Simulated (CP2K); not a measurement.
LaS in CP2K: convergence with cutoff ry

Input of the first run (cutoff ry 90 Ry); the others differ in this setting and in those tied to it:

File las_converge.inp:

```
&GLOBAL
  PROJECT las_converge
  RUN_TYPE ENERGY_FORCE
  PRINT_LEVEL LOW
&END GLOBAL
&FORCE_EVAL
  METHOD QS
  STRESS_TENSOR ANALYTICAL
  &DFT
    BASIS_SET_FILE_NAME BASIS_MOLOPT_UCL
    BASIS_SET_FILE_NAME BASIS_MOLOPT
    POTENTIAL_FILE_NAME GTH_POTENTIALS
    &MGRID
      CUTOFF 90
      REL_CUTOFF 60
      NGRIDS 4
    &END MGRID
    &QS
      METHOD GPW
      EPS_DEFAULT 1.0E-10
    &END QS
    &KPOINTS
      SCHEME MONKHORST-PACK 6 6 6
      GAMMA_CENTERED T
      SYMMETRY T
      SYMMETRY_BACKEND SPGLIB
    &END KPOINTS
    &SCF
      SCF_GUESS ATOMIC
      EPS_SCF 1.0E-6
      MAX_SCF 100
      ADDED_MOS 15
      CHOLESKY OFF
      EPS_EIGVAL 1.0E-7
      &DIAGONALIZATION ON
        ALGORITHM STANDARD
      &END DIAGONALIZATION
      &MIXING ON
        METHOD BROYDEN_MIXING
        ALPHA 0.4
        BETA 1.5
        NBUFFER 8
      &END MIXING
      &SMEAR ON
        METHOD FERMI_DIRAC
        ELECTRONIC_TEMPERATURE [K] 580.226
      &END SMEAR
    &END SCF
    &XC
      &XC_FUNCTIONAL
        &GGA_X_B88
        &END GGA_X_B88
        &GGA_C_LYP
        &END GGA_C_LYP
      &END XC_FUNCTIONAL
    &END XC
    &PRINT
      &KPOINTS ON
      &END KPOINTS
      &MULLIKEN ON
      &END MULLIKEN
      &MO ON
        ENERGIES T
        OCCUPATION_NUMBERS T
        &EACH
          QS_SCF 0
        &END EACH
        ADD_LAST NUMERIC
      &END MO
    &END PRINT
  &END DFT
  &SUBSYS
    &CELL
      ABC 4.1394030971 4.1394030971 4.1394030970
      ALPHA_BETA_GAMMA 60.0000000000 60.0000000002 60.0000000007
      PERIODIC XYZ
    &END CELL
    &COORD
      SCALED
      La  0.0381930000 -0.0268240000 -0.0003070000
      S   0.4949850000 0.5123620000 0.5171630000
    &END COORD
    &KIND La
      BASIS_SET DZVP-MOLOPT-SR-GTH-q11
      POTENTIAL GTH-PBE-q11
    &END KIND
    &KIND S
      BASIS_SET DZVP-MOLOPT-SR-GTH-q6
      POTENTIAL GTH-BLYP-q6
    &END KIND
    &PRINT
      &ATOMIC_COORDINATES ON
      &END ATOMIC_COORDINATES
      &CELL ON
      &END CELL
    &END PRINT
  &END SUBSYS
  &PRINT
    &FORCES ON
    &END FORCES
    &STRESS_TENSOR ON
    &END STRESS_TENSOR
  &END PRINT
&END FORCE_EVAL
```

Potentials or basis: GTH_POTENTIALS La GTH-PBE-q11, S GTH-BLYP-q6; DZVP-MOLOPT-SR-GTH basis.

Run with:

```sh
$ OMP_NUM_THREADS=1 cp2k.psmp -i las_converge.inp -o las_converge.out
```

The cell isn't the ideal one: atoms moved at random, drawn with an rms of 0.1 Å.

Hardware: 1 thread of Intel(R) Xeon(R) 6975P-C (Granite Rapids), on a shared host.

Problem. The values tried are 90 Ry, 140 Ry, 190 Ry, 250 Ry, 320 Ry, 380 Ry, 450 Ry, 560 Ry, 720 Ry, loosest first. From which on does the largest force stay within 0.005 eV/Å of the tightest run that finished?

Solution. From 140 Ry on.

```
cutoff ry  energy less the tightest run, at zero smearing (meV/atom)  pressure (GPa)  largest force (eV/Å)  SCF cycles  CPU time (s)  peak memory (GiB)
    90 Ry                                                      -0.04            7.06                 1.268          14            52               0.27
   140 Ry                                                       0.14            7.00                 1.259          14            44               0.29
   190 Ry                                                       0.02            7.01                 1.259          13            49                0.3
   250 Ry                                                       0.01            7.01                 1.259          14            58               0.31
   320 Ry                                                       0.00            7.01                 1.259          13            51               0.32
   380 Ry                                                       0.00            7.01                 1.259          15            64               0.37
   450 Ry                                                       0.00            7.01                 1.259          15            75               0.37
   560 Ry                                                       0.00            7.01                 1.259          14            71               0.41
   720 Ry                                                       0.00            7.01                 1.259          15           110                0.5
```

Against the tightest run, the energy stays within 1 meV/atom from 90 Ry on; the pressure stays within 0.1 GPa from 90 Ry on. The tightest run that finished is the yardstick and may itself not be fully converged.

Caveat, for the tightest run too: the potentials were made for another functional, which shifts forces and pressure; the basis of atomic orbitals isn't converged, which shifts pressures, moduli and gaps. The run has no spin-orbit coupling, so splittings on La are missing.
